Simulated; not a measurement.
**WS2: relaxation**

Where does the structure settle? Runs: cell and atoms relaxed (PAW); cell relaxed at 2 GPa (PAW); cell relaxed at 4 GPa (PAW); cell relaxed at 7 GPa (PAW); cell relaxed at 10 GPa (PAW); cell relaxed at 15 GPa (PAW).

The COD entry's cell or inner coordinates are ideal or old and differ from later refinements, so a difference from it is no clean test against experiment.

Program: an electronic-structure code. Level of theory: DFT PBEsol, frozen-core PAW, scalar-relativistic unless said. These are calculated values, not measurements.

7 further runs of the same task are left out: 1 that didn't finish, 6 set aside as unsound or not needed.

## Step 1: The system as given

Symmetry: P6_3/mmc, No. 194, hexagonal system. The conventional cell has a = 3.180 Å, b = 3.180 Å, c = 12.500 Å, α = 90.00°, β = 90.00°, γ = 120.00°. W (site symmetry -6m2) has 6 S at 2.41 Å as nearest neighbours. S (site symmetry 3m) is surrounded by 3 W at 2.41 Å.

Coordinates:

```cif
data_structure
_symmetry_space_group_name_H-M 'P 1'
_symmetry_Int_Tables_number 1
_cell_length_a 3.1800
_cell_length_b 3.1800
_cell_length_c 12.5000
_cell_angle_alpha 90.000
_cell_angle_beta 90.000
_cell_angle_gamma 120.000
_cell_volume 109.47
loop_
_atom_site_label
_atom_site_type_symbol
_atom_site_fract_x
_atom_site_fract_y
_atom_site_fract_z
_atom_site_occupancy
W1 W 0.33333 0.66667 0.25000 1
W2 W 0.66667 0.33333 0.75000 1
S1 S 0.33333 0.66667 0.62500 1
S2 S 0.66667 0.33333 0.12500 1
S3 S 0.33333 0.66667 0.87500 1
S4 S 0.66667 0.33333 0.37500 1
```

Cartesian axes are those of the input's lattice vectors. The structure goes back to a database entry.

## Step 2: Cell and atoms relaxed, PAW

input.yaml reads:

```yaml
crystal:
  lattice:
    - [3.17999999999, 0.0, 0.0]
    - [-1.58999999999, 2.75396078402, 0.0]
    - [0.0, 0.0, 12.5]
  atoms:
    - { symbol: W, position: [0.333333333333, 0.666666666667, 0.25] }
    - { symbol: W, position: [0.666666666667, 0.333333333333, 0.75] }
    - { symbol: S, position: [0.333333333333, 0.666666666667, 0.625] }
    - { symbol: S, position: [0.666666666667, 0.333333333333, 0.125] }
    - { symbol: S, position: [0.333333333333, 0.666666666667, 0.875] }
    - { symbol: S, position: [0.666666666667, 0.333333333333, 0.375] }
kpoints:
  mp_grid: { grid: [12, 12, 4] }
scf:
  occupations: { method: fermi_dirac, width: 0.1 }
hamiltonian:
  xc: pbesol
  pseudopotentials: { kind: paw }
relax:
  f_tol: 0.002
  max_steps: 80
  cell: {}
output:
  forces: true
  stress: true
  write_density: true
  write_potential: true
  elf: true
  volumetric_format: npy
```

Launch:

```bash
dft run input.yaml --threads 1 --pin off --max-ram 3072MiB --backend cpu --events-out ev --progress --plain --runs-dir out
```

The log of the run, shortened:

```text
[...]
Pseudopotentials: kind: paw
Pseudopotential: W, paw, valence charge 14, recommended cutoff 420 eV (normal), W.paw
Pseudopotential: S, paw, valence charge 6, recommended cutoff 420 eV (normal), S.paw
Functional definition: PBEsol
[...]
Crystal: 6 atoms, lattice volume = 109.470 Å³
Basis set: ecut = 420 eV, 2129 PW (Γ), exchange–correlation on 48×48×180 points (8 copies of the dense FFT grid, shifted against one another)
Bands: 32, of which v1, the nominal top of the filled ones, is band 26 counted from 1 (25 counted from 0)
Symmetry: 24 space group operations
Space group: P63/mmc (ITA 194), of the structure as read, at distance tolerance 4.8e-5 Å
k-points: 57 of 576
[...]
SCF iter   1: F=—  HF=-24058.147597 eV  |F-HF|=—  |Δ(HF+E_count)|=         —  Δρ=8.29e-3  dr2=1.28e-1  ethr=1.77e-3  ⟨swp⟩=5.8  Hψ=8175  notcnv=0
[...]
relax step   1: F+E_penalty+E_count = -24058.13418549 eV  Δ(F+E_penalty+E_count) = +0.000e0 eV  max|allowed force component| = 1.531e-1 eV/Å  Δτ_max = 0.0000 Å  P = -2.709 GPa  Ω = 109.470 Å³  (7 SCF iters, dr2 threshold 1.00e-7 eV, accepted)
[...]
relax step   2: F+E_penalty+E_count = -24058.10109120 eV  Δ(F+E_penalty+E_count) = +3.309e-2 eV  max|allowed force component| = 1.892e-1 eV/Å  Δτ_max = 0.0183 Å  P = +2.527 GPa  Ω = 104.647 Å³  energy of the carried Pulay correction = +7.525e-4 eV  (6 SCF iters, dr2 threshold 6.00e-7 eV, [...]
relax step   3: F+E_penalty+E_count = -24058.15962217 eV  Δ(F+E_penalty+E_count) = -2.544e-2 eV  max|allowed force component| = 5.528e-2 eV/Å  Δτ_max = 0.0099 Å  P = -0.362 GPa  Ω = 108.441 Å³  energy of the carried Pulay correction = +1.577e-4 eV  (9 SCF iters, accepted)
[...]
SCF iter   5: F=-24058.160066 eV  HF=-24058.160066 eV  |F-HF|=1.80e-8  |Δ(HF+E_count)|=   2.16e-7  Δρ=3.54e-6  dr2=3.73e-8  ethr=8.07e-10  ⟨swp⟩=9.7  Hψ=12545  notcnv=0
[...]
```

## Step 3: The log goes on: cell and atoms relaxed by PAW

The log, continued, shortened:

```text
relax step   4: F+E_penalty+E_count = -24058.16006603 eV  Δ(F+E_penalty+E_count) = -4.439e-4 eV  max|allowed force component| = 9.390e-3 eV/Å  Δτ_max = 0.0062 Å  P = -0.011 GPa  Ω = 108.628 Å³  energy of the carried Pulay correction = +1.289e-4 eV  (5 SCF iters, dr2 threshold 4.20e-7 eV, accepted)
[...]
relax step   5: F+E_penalty+E_count = -24058.16006521 eV  Δ(F+E_penalty+E_count) = +8.164e-7 eV  max|allowed force component| = 1.852e-3 eV/Å  Δτ_max = 0.0027 Å  P = -0.010 GPa  Ω = 108.812 Å³  energy of the carried Pulay correction = +1.007e-4 eV  (6 SCF iters, dr2 threshold 7.39e-9 eV, accepted)
[...]
--- Relaxed structure (5 steps of the walk, 4 accepted, 1 SCFs on fresh bases) ---
  F+E_penalty+E_count = -24058.15998029 eV   max|allowed force component| = 1.832e-3 eV/Å   (the final SCF, on the basis selected at the relaxed cell)
  cell:  # Å, volume = 108.8117 Å³
    - [3.146170161099325, -2.8559156394060383e-12, 2.8476847109556447e-19]
    - [-1.573085080547189, 2.7246632841420237, -1.4238423554755851e-19]
    - [1.1193729209778401e-18, -6.710027092624128e-34, 12.693473416081982]
  atoms:
    - { symbol: W, position: [0.3333333333333333, 0.6666666666666667, 0.24999999999999997] }
    - { symbol: W, position: [0.6666666666666666, 0.3333333333333333, 0.75] }
    - { symbol: S, position: [0.3333333333333333, 0.6666666666666667, 0.6265002606632988] }
    - { symbol: S, position: [0.6666666666666666, 0.3333333333333333, 0.12650026066329884] }
    - { symbol: S, position: [0.3333333333333333, 0.6666666666666667, 0.8734997393367011] }
    - { symbol: S, position: [0.6666666666666666, 0.3333333333333333, 0.3734997393367011] }
```

Run time: 49 s. Hardware: 1 thread of Intel Xeon Platinum 8488C (Sapphire Rapids), shared host; peak memory 0.52 GiB.

Relaxation path:

| step | energy from step 1 (eV/cell) | largest force component (eV/Å) | pressure (GPa) | volume (Å³) |
| --- | --- | --- | --- | --- |
| 1 | 0.0000 | 0.1531 | -2.71 | 109.47 |
| 2x | 0.0331 | 0.1892 | 2.53 | 104.65 |
| 3 | -0.0254 | 0.0553 | -0.36 | 108.44 |
| 4 | -0.0259 | 0.0094 | -0.01 | 108.63 |
| 5 | -0.0259 | 0.0019 | -0.01 | 108.81 |
| 6 | -0.0258 | 0.0018 | -0.01 | 108.81 |

Step 1 is the start. Step 6 repeats the geometry before on a plane-wave basis chosen anew for that cell, so the energy can jump there without any move; the table keeps such jumps. 1 step was tried and not accepted (marked x).

| input's cell | before | after | change |
| --- | --- | --- | --- |
| a (Å) | 3.180 | 3.146 | -1.1 % |
| b (Å) | 3.180 | 3.146 | -1.1 % |
| c (Å) | 12.500 | 12.693 | +1.5 % |
| volume (Å³/atom) | 18.24 | 18.14 | -0.6 % |

The largest move, 0.02 Å, apart from the change of the cell, is shared by several atoms, S5 among them.

## Step 4: Cell relaxed at 2 GPa, PAW

input.yaml reads:

```yaml
crystal:
  lattice:
    - [3.1461701611, 0.0, 0.0]
    - [-1.57308508055, 2.72466328414, 0.0]
    - [0.0, 0.0, 12.69347341608]
  atoms:
    - { symbol: W, position: [0.333333333333, 0.666666666667, 0.25] }
    - { symbol: W, position: [0.666666666667, 0.333333333333, 0.75] }
    - { symbol: S, position: [0.333333333333, 0.666666666667, 0.626500260663] }
    - { symbol: S, position: [0.666666666667, 0.333333333333, 0.126500260663] }
    - { symbol: S, position: [0.333333333333, 0.666666666667, 0.873499739337] }
    - { symbol: S, position: [0.666666666667, 0.333333333333, 0.373499739337] }
kpoints:
  mp_grid: { grid: [8, 8, 2] }
scf:
  occupations: { method: fixed }
hamiltonian:
  xc: pbesol
  pseudopotentials: { kind: paw }
relax:
  f_tol: 0.002
  max_steps: 80
  cell: { p_target: 2 }
output:
  forces: true
  stress: true
```

Launch:

```bash
dft run input.yaml --threads 1 --pin off --max-ram 3072MiB --backend cpu --events-out ev --progress --plain --runs-dir out
```

The log of the run, shortened:

```text
[...]
[... 4 set-up lines as earlier in the session ...]
[...]
Crystal: 6 atoms, lattice volume = 108.812 Å³
Basis set: ecut = 420 eV, 2107 PW (Γ), exchange–correlation on 48×48×180 points (8 copies of the dense FFT grid, shifted against one another)
Bands: 32, of which v1, the nominal top of the filled ones, is band 26 counted from 1 (25 counted from 0)
[... 2 set-up lines as earlier in the session ...]
k-points: 20 of 128
[...]
SCF iter   1: F=—  HF=-24058.176346 eV  |F-HF|=—  |Δ(HF+E_count)|=         —  Δρ=8.68e-3  dr2=1.51e-1  ethr=1.77e-3  ⟨swp⟩=5.0  Hψ=2576  notcnv=0  defer=52
[...]
relax step   1: F+E_penalty+E_count = -24058.15955067 eV  Δ(F+E_penalty+E_count) = +0.000e0 eV  max|allowed force component| = 1.687e-3 eV/Å  Δτ_max = 0.0000 Å  P = -0.007 GPa  Ω = 108.812 Å³  (7 SCF iters, dr2 threshold 1.00e-7 eV, accepted)
[...]
relax step   3: F+E_penalty+E_count = -24058.13571059 eV  Δ(F+E_penalty+E_count) = -7.223e-2 eV  max|allowed force component| = 6.526e-2 eV/Å  Δτ_max = 0.0319 Å  P = +1.568 GPa  Ω = 103.329 Å³  energy of the carried Pulay correction = +8.801e-4 eV  (6 SCF iters, dr2 threshold 6.00e-7 eV, accepted)
[...]
relax step   4: F+E_penalty+E_count = -24058.12961418 eV  Δ(F+E_penalty+E_count) = +6.096e-3 eV  max|allowed force component| = 1.593e-1 eV/Å  Δτ_max = 0.0050 Å  P = +2.892 GPa  Ω = 102.912 Å³  energy of the carried Pulay correction = +9.484e-4 eV  (5 SCF iters, dr2 threshold 6.00e-7 eV, [...]
SCF iter   3: F=—  HF=-24058.134935 eV  |F-HF|=—  |Δ(HF+E_count)|=   3.83e-6  Δρ=1.09e-4  dr2=1.69e-5  ethr=1.31e-7  ⟨swp⟩=2.0  Hψ=868  notcnv=0  defer=16
```

## Step 5: More of the same log: cell relaxed at 2 GPa

The log, continued, shortened:

```text
SCF iter   4: F=—  HF=-24058.134935 eV  |F-HF|=—  |Δ(HF+E_count)|=   3.66e-7  Δρ=2.04e-5  dr2=3.94e-7  ethr=3.26e-8  ⟨swp⟩=2.0  Hψ=904  notcnv=0  defer=10
[...]
relax step   5: F+E_penalty+E_count = -24058.13493510 eV  Δ(F+E_penalty+E_count) = +7.755e-4 eV  max|allowed force component| = 3.533e-3 eV/Å  Δτ_max = 0.0004 Å  P = +1.894 GPa  Ω = 103.183 Å³  energy of the carried Pulay correction = +9.036e-4 eV  (7 SCF iters, accepted)
[...]
relax step   7: F+E_penalty+E_count = -24058.12818441 eV  Δ(F+E_penalty+E_count) = -1.943e-3 eV  max|allowed force component| = 2.740e-4 eV/Å  Δτ_max = 0.0032 Å  P = +2.002 GPa  Ω = 102.557 Å³  energy of the carried Pulay correction = +1.006e-3 eV  (5 SCF iters, dr2 threshold 1.93e-8 eV, accepted)
[...]
        0.000000       1.999032       0.000000
        0.000000       0.000000       2.000606
  P = ⅓ Tr σ = 1.9996 GPa (19.996 kbar)
--- Relaxed structure (7 steps of the walk, 6 accepted, 1 SCFs on fresh bases) ---
  F+E_penalty+E_count = -24058.12731039 eV   max|allowed force component| = 1.681e-4 eV/Å   (the final SCF, on the basis selected at the relaxed cell)
  cell:  # Å, volume = 102.5574 Å³
    - [3.130007322843849, 0.0, 0.0]
    - [-1.5650036614219245, 2.7106658556140943, 0.0]
    - [0.0, 0.0, 12.087760506448321]
  atoms:
    - { symbol: W, position: [0.3333333333333334, 0.6666666666666669, 0.25000000000000006] }
    - { symbol: W, position: [0.6666666666666669, 0.3333333333333334, 0.7500000000000002] }
    - { symbol: S, position: [0.3333333333333334, 0.6666666666666669, 0.6201109915319598] }
    - { symbol: S, position: [0.6666666666666669, 0.3333333333333334, 0.12011099153195971] }
    - { symbol: S, position: [0.3333333333333334, 0.6666666666666669, 0.8798890084680405] }
    - { symbol: S, position: [0.6666666666666669, 0.3333333333333334, 0.37988900846804036] }
```

It took 21 s on 1 thread of Intel Xeon Platinum 8488C (Sapphire Rapids), shared host; peak memory 0.43 GiB.

The steps of the relaxation:

| step | energy from step 1 (eV/cell) | largest force component (eV/Å) | pressure (GPa) | volume (Å³) |
| --- | --- | --- | --- | --- |
| 1 | 0.0000 | 0.0017 | -0.01 | 108.81 |
| 2 | 0.0961 | 0.1201 | 4.26 | 99.97 |
| 3 | 0.0238 | 0.0653 | 1.57 | 103.33 |
| 4x | 0.0299 | 0.1593 | 2.89 | 102.91 |
| 5 | 0.0246 | 0.0035 | 1.89 | 103.18 |
| 6 | 0.0333 | 0.0094 | 1.96 | 102.41 |
| 7 | 0.0314 | 0.0003 | 2.00 | 102.56 |
| 8 | 0.0322 | 0.0002 | 2.00 | 102.56 |

Step 1 is the start. Step 8 repeats the geometry before on a plane-wave basis chosen anew for that cell, so the energy can jump there without any move; the table keeps such jumps. 1 step was tried and not accepted (marked x).

| input's cell | before | after | change |
| --- | --- | --- | --- |
| a (Å) | 3.146 | 3.130 | -0.5 % |
| b (Å) | 3.146 | 3.130 | -0.5 % |
| c (Å) | 12.693 | 12.088 | -4.8 % |
| volume (Å³/atom) | 18.14 | 17.09 | -5.7 % |

The largest move, 0.08 Å, apart from the change of the cell, is shared by several atoms, S5 among them.

## Step 6: Cell relaxed at 4 GPa, PAW

Changes to input.yaml since step 4:

```diff
@@ -22,3 +22,3 @@
   max_steps: 80
-  cell: { p_target: 2 }
+  cell: { p_target: 4 }
 output:
```

Launch:

```bash
dft run input.yaml --threads 1 --pin off --max-ram 3072MiB --backend cpu --events-out ev --progress --plain --runs-dir out
```

The log of the run, shortened:

```text
[...]
[... 4 set-up lines as earlier in the session ...]
[...]
Crystal: 6 atoms, lattice volume = 108.812 Å³
Basis set: ecut = 420 eV, 2107 PW (Γ), exchange–correlation on 48×48×180 points (8 copies of the dense FFT grid, shifted against one another)
Bands: 32, of which v1, the nominal top of the filled ones, is band 26 counted from 1 (25 counted from 0)
[... 2 set-up lines as earlier in the session ...]
k-points: 20 of 128
[...]
SCF iter   1: F=—  HF=-24058.176346 eV  |F-HF|=—  |Δ(HF+E_count)|=         —  Δρ=8.68e-3  dr2=1.51e-1  ethr=1.77e-3  ⟨swp⟩=5.0  Hψ=2576  notcnv=0  defer=52
[...]
relax step   1: F+E_penalty+E_count = -24058.15955067 eV  Δ(F+E_penalty+E_count) = +0.000e0 eV  max|allowed force component| = 1.687e-3 eV/Å  Δτ_max = 0.0000 Å  P = -0.007 GPa  Ω = 108.812 Å³  (7 SCF iters, dr2 threshold 1.00e-7 eV, accepted)
[...]
relax step   3: F+E_penalty+E_count = -24058.05809391 eV  Δ(F+E_penalty+E_count) = -7.546e-2 eV  max|allowed force component| = 1.172e-1 eV/Å  Δτ_max = 0.0191 Å  P = +3.801 GPa  Ω = 98.950 Å³  energy of the carried Pulay correction = +1.618e-3 eV  (5 SCF iters, dr2 threshold 6.00e-7 eV, accepted)
[...]
relax step   4: F+E_penalty+E_count = -24058.07758659 eV  Δ(F+E_penalty+E_count) = -1.949e-2 eV  max|allowed force component| = 2.588e-2 eV/Å  Δτ_max = 0.0122 Å  P = +3.669 GPa  Ω = 99.675 Å³  energy of the carried Pulay correction = +1.493e-3 eV  (5 SCF iters, dr2 threshold 6.00e-7 eV, accepted)
[...]
```

## Step 7: The log goes on: cell relaxed at 4 GPa

The log, continued, shortened:

```text
[...]
SCF iter   1: F=—  HF=-24058.069222 eV  |F-HF|=—  |Δ(HF+E_count)|=         —  Δρ=3.53e-4  dr2=1.49e-4  ethr=2.81e-7  ⟨swp⟩=3.3  Hψ=2792  notcnv=0  defer=38
[...]
relax step   5: F+E_penalty+E_count = -24058.06917435 eV  Δ(F+E_penalty+E_count) = +8.412e-3 eV  max|allowed force component| = 3.073e-3 eV/Å  Δτ_max = 0.0037 Å  P = +4.010 GPa  Ω = 99.323 Å³  energy of the carried Pulay correction = +1.552e-3 eV  (4 SCF iters, dr2 threshold 6.00e-7 eV, accepted)
[...]
relax step   6: F+E_penalty+E_count = -24058.06997462 eV  Δ(F+E_penalty+E_count) = -8.003e-4 eV  max|allowed force component| = 3.171e-4 eV/Å  Δτ_max = 0.0006 Å  P = +3.997 GPa  Ω = 99.355 Å³  energy of the carried Pulay correction = +1.547e-3 eV  (4 SCF iters, dr2 threshold 1.67e-8 eV, accepted)
[...]
        0.000000       3.995801       0.000000
        0.000000       0.000000       3.987858
  P = ⅓ Tr σ = 3.9932 GPa (39.932 kbar)
--- Relaxed structure (6 steps of the walk, 6 accepted, 1 SCFs on fresh bases) ---
  F+E_penalty+E_count = -24058.06870418 eV   max|allowed force component| = 1.383e-4 eV/Å   (the final SCF, on the basis selected at the relaxed cell)
  cell:  # Å, volume = 99.3546 Å³
    - [3.1152421197185887, 0.0, 0.0]
    - [-1.5576210598592943, 2.6978788146155814, 0.0]
    - [0.0, 0.0, 11.821536726189152]
  atoms:
    - { symbol: W, position: [0.33333333333333337, 0.6666666666666667, 0.24999999999999994] }
    - { symbol: W, position: [0.6666666666666667, 0.33333333333333337, 0.75] }
    - { symbol: S, position: [0.33333333333333337, 0.6666666666666667, 0.6170180476702134] }
    - { symbol: S, position: [0.6666666666666667, 0.33333333333333337, 0.11701804767021336] }
    - { symbol: S, position: [0.33333333333333337, 0.6666666666666667, 0.8829819523297865] }
    - { symbol: S, position: [0.6666666666666667, 0.33333333333333337, 0.3829819523297865] }
```

Run time: 17 s. Hardware: 1 thread of Intel Xeon Platinum 8488C (Sapphire Rapids), shared host; peak memory 0.44 GiB.

The steps of the relaxation:

| step | energy from step 1 (eV/cell) | largest force component (eV/Å) | pressure (GPa) | volume (Å³) |
| --- | --- | --- | --- | --- |
| 1 | 0.0000 | 0.0017 | -0.01 | 108.81 |
| 2 | 0.1769 | 0.0675 | 6.75 | 98.29 |
| 3 | 0.1015 | 0.1172 | 3.80 | 98.95 |
| 4 | 0.0820 | 0.0259 | 3.67 | 99.67 |
| 5 | 0.0904 | 0.0031 | 4.01 | 99.32 |
| 6 | 0.0896 | 0.0003 | 4.00 | 99.35 |
| 7 | 0.0908 | 0.0001 | 3.99 | 99.35 |

Step 1 is the start. Step 7 repeats the geometry before on a plane-wave basis chosen anew for that cell, so the energy can jump there without any move; the table keeps such jumps.

| input's cell | before | after | change |
| --- | --- | --- | --- |
| a (Å) | 3.146 | 3.115 | -1.0 % |
| b (Å) | 3.146 | 3.115 | -1.0 % |
| c (Å) | 12.693 | 11.822 | -6.9 % |
| volume (Å³/atom) | 18.14 | 16.56 | -8.7 % |

The largest move, 0.11 Å, apart from the change of the cell, is shared by several atoms, S3 among them.

## Step 8: Cell relaxed at 7 GPa, PAW

Changes to input.yaml since step 6:

```diff
@@ -22,3 +22,3 @@
   max_steps: 80
-  cell: { p_target: 4 }
+  cell: { p_target: 7 }
 output:
@@ -26 +26,5 @@
   stress: true
+  write_density: true
+  write_potential: true
+  elf: true
+  volumetric_format: npy
```

Launch:

```bash
dft run input.yaml --threads 1 --pin off --max-ram 3072MiB --backend cpu --events-out ev --progress --plain --runs-dir out
```

The log of the run, shortened:

```text
[...]
[... 4 set-up lines as earlier in the session ...]
[...]
Crystal: 6 atoms, lattice volume = 108.812 Å³
Basis set: ecut = 420 eV, 2107 PW (Γ), exchange–correlation on 48×48×180 points (8 copies of the dense FFT grid, shifted against one another)
Bands: 32, of which v1, the nominal top of the filled ones, is band 26 counted from 1 (25 counted from 0)
[... 2 set-up lines as earlier in the session ...]
k-points: 20 of 128
[...]
SCF iter   1: F=—  HF=-24058.176346 eV  |F-HF|=—  |Δ(HF+E_count)|=         —  Δρ=8.68e-3  dr2=1.51e-1  ethr=1.77e-3  ⟨swp⟩=5.0  Hψ=2576  notcnv=0  defer=52
[...]
relax step   1: F+E_penalty+E_count = -24058.15955067 eV  Δ(F+E_penalty+E_count) = +0.000e0 eV  max|allowed force component| = 1.687e-3 eV/Å  Δτ_max = 0.0000 Å  P = -0.007 GPa  Ω = 108.812 Å³  (7 SCF iters, dr2 threshold 1.00e-7 eV, accepted)
[...]
relax step   4: F+E_penalty+E_count = -24057.99606735 eV  Δ(F+E_penalty+E_count) = -1.070e-1 eV  max|allowed force component| = 2.711e-2 eV/Å  Δτ_max = 0.0327 Å  P = +5.928 GPa  Ω = 96.962 Å³  energy of the carried Pulay correction = +1.964e-3 eV  (6 SCF iters, dr2 threshold 6.00e-7 eV, accepted)
[...]
relax step   5: F+E_penalty+E_count = -24057.95393143 eV  Δ(F+E_penalty+E_count) = +4.214e-2 eV  max|allowed force component| = 2.634e-1 eV/Å  Δτ_max = 0.0023 Å  P = +8.262 GPa  Ω = 96.062 Å³  energy of the carried Pulay correction = +2.123e-3 eV  (5 SCF iters, dr2 threshold 6.00e-7 eV, [...]
SCF iter   3: F=—  HF=-24057.971631 eV  |F-HF|=—  |Δ(HF+E_count)|=   5.06e-5  Δρ=1.58e-4  dr2=3.26e-5  ethr=2.83e-7  ⟨swp⟩=2.1  Hψ=892  notcnv=0  defer=38
```

## Step 9: The log goes on: cell relaxed at 7 GPa

Output, continued, shortened:

```text
SCF iter   4: F=—  HF=-24057.971633 eV  |F-HF|=—  |Δ(HF+E_count)|=   2.35e-6  Δρ=3.00e-5  dr2=8.81e-7  ethr=6.26e-8  ⟨swp⟩=2.0  Hψ=888  notcnv=0  defer=30
[...]
relax step   6: F+E_penalty+E_count = -24057.97163165 eV  Δ(F+E_penalty+E_count) = +2.444e-2 eV  max|allowed force component| = 1.673e-2 eV/Å  Δτ_max = 0.0048 Å  P = +6.786 GPa  Ω = 96.340 Å³  energy of the carried Pulay correction = +2.074e-3 eV  (8 SCF iters, accepted)
[...]
relax step   7: F+E_penalty+E_count = -24057.95678736 eV  Δ(F+E_penalty+E_count) = +1.484e-2 eV  max|allowed force component| = 2.808e-4 eV/Å  Δτ_max = 0.0057 Å  P = +6.992 GPa  Ω = 95.987 Å³  energy of the carried Pulay correction = +2.136e-3 eV  (5 SCF iters, dr2 threshold 2.71e-7 eV, accepted)
[...]
  P = ⅓ Tr σ = 6.9863 GPa (69.863 kbar)
--- Band table (eV; the first three rows and the last of 20) ---
[...]
--- Relaxed structure (7 steps of the walk, 6 accepted, 1 SCFs on fresh bases) ---
  F+E_penalty+E_count = -24057.95511960 eV   max|allowed force component| = 6.113e-4 eV/Å   (the final SCF, on the basis selected at the relaxed cell)
  cell:  # Å, volume = 95.9870 Å³
    - [3.094852185529377, 2.6441714662078024e-36, 0.0]
    - [-1.5474260927646886, 2.6802206136262314, 0.0]
    - [0.0, 0.0, 11.571822456241502]
  atoms:
    - { symbol: W, position: [0.33333333333333337, 0.6666666666666667, 0.25] }
    - { symbol: W, position: [0.6666666666666667, 0.33333333333333337, 0.7500000000000001] }
    - { symbol: S, position: [0.33333333333333337, 0.6666666666666667, 0.6139325132146499] }
    - { symbol: S, position: [0.6666666666666667, 0.33333333333333337, 0.11393251321464996] }
    - { symbol: S, position: [0.33333333333333337, 0.6666666666666667, 0.8860674867853501] }
    - { symbol: S, position: [0.6666666666666667, 0.33333333333333337, 0.3860674867853501] }
```

It took 26 s on 1 thread of Intel Xeon Platinum 8488C (Sapphire Rapids), shared host; peak memory 0.45 GiB.

The steps of the relaxation:

| step | energy from step 1 (eV/cell) | largest force component (eV/Å) | pressure (GPa) | volume (Å³) |
| --- | --- | --- | --- | --- |
| 1 | 0.0000 | 0.0017 | -0.01 | 108.81 |
| 2 | 0.2847 | 0.0641 | 9.71 | 96.74 |
| 3 | 0.2705 | 0.1234 | 7.80 | 94.61 |
| 4 | 0.1635 | 0.0271 | 5.93 | 96.96 |
| 5x | 0.2056 | 0.2634 | 8.26 | 96.06 |
| 6 | 0.1879 | 0.0167 | 6.79 | 96.34 |
| 7 | 0.2028 | 0.0003 | 6.99 | 95.99 |
| 8 | 0.2044 | 0.0006 | 6.99 | 95.99 |

Step 1 is the start. Step 8 repeats the geometry before on a plane-wave basis chosen anew for that cell, so the energy can jump there without any move; the table keeps such jumps. 1 step was tried and not accepted (marked x).

| input's cell | before | after | change |
| --- | --- | --- | --- |
| a (Å) | 3.146 | 3.095 | -1.6 % |
| b (Å) | 3.146 | 3.095 | -1.6 % |
| c (Å) | 12.693 | 11.572 | -8.8 % |
| volume (Å³/atom) | 18.14 | 16.00 | -11.8 % |

The largest move, 0.15 Å, apart from the change of the cell, is shared by several atoms, S3 among them.

(Continued in part 2 of 2.)
